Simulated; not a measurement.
Crystal: Cu2IBr.

```xyz
4
Lattice="1.9685 1.1365 6.3876 -1.9685 1.1365 6.3876 0.0000 -2.2731 6.3876" Properties=species:S:1:pos:R:3 pbc="T T T"
I     0.0000    0.0000    0.0000
Br    0.0000    0.0000    9.5814
Cu    0.0000    0.0000    4.7721
Cu    0.0000    0.0000   14.3907
```

The cell comes from a database or a generator and needn't be the stable form of this composition.

Program: an electronic-structure code. Alike in all runs: task band structure; level LDA+U; potentials or basis built-in PAW; no spin polarisation; cell as given; k mesh 8 × 8 × 8; cutoff (eV) 420; smearing fermi-dirac 0.05 eV.

Q: Order these runs on this cell by their band gap on the k mesh, lowest first.
A. U Cu d U = 3 eV
B. U Cu d U = 8 eV
C. U Cu d U = 1 eV
D. U Cu d U = 6 eV

A: C (metal), A (0.20 eV), D (0.59 eV), B (0.77 eV).

Caveats: spin-orbit coupling is left out, which moves the levels of the heavy elements; the run has no spin polarisation (some runs); U without spin polarisation on a metal has little footing (some runs).

Run times: 4 timed runs behind this (LDA+U band structure; inputs of 4 atoms) took 17 to 20 s of wall time each, on 2 threads of Arm Neoverse V1. The hosts were shared, and the program was a development build.
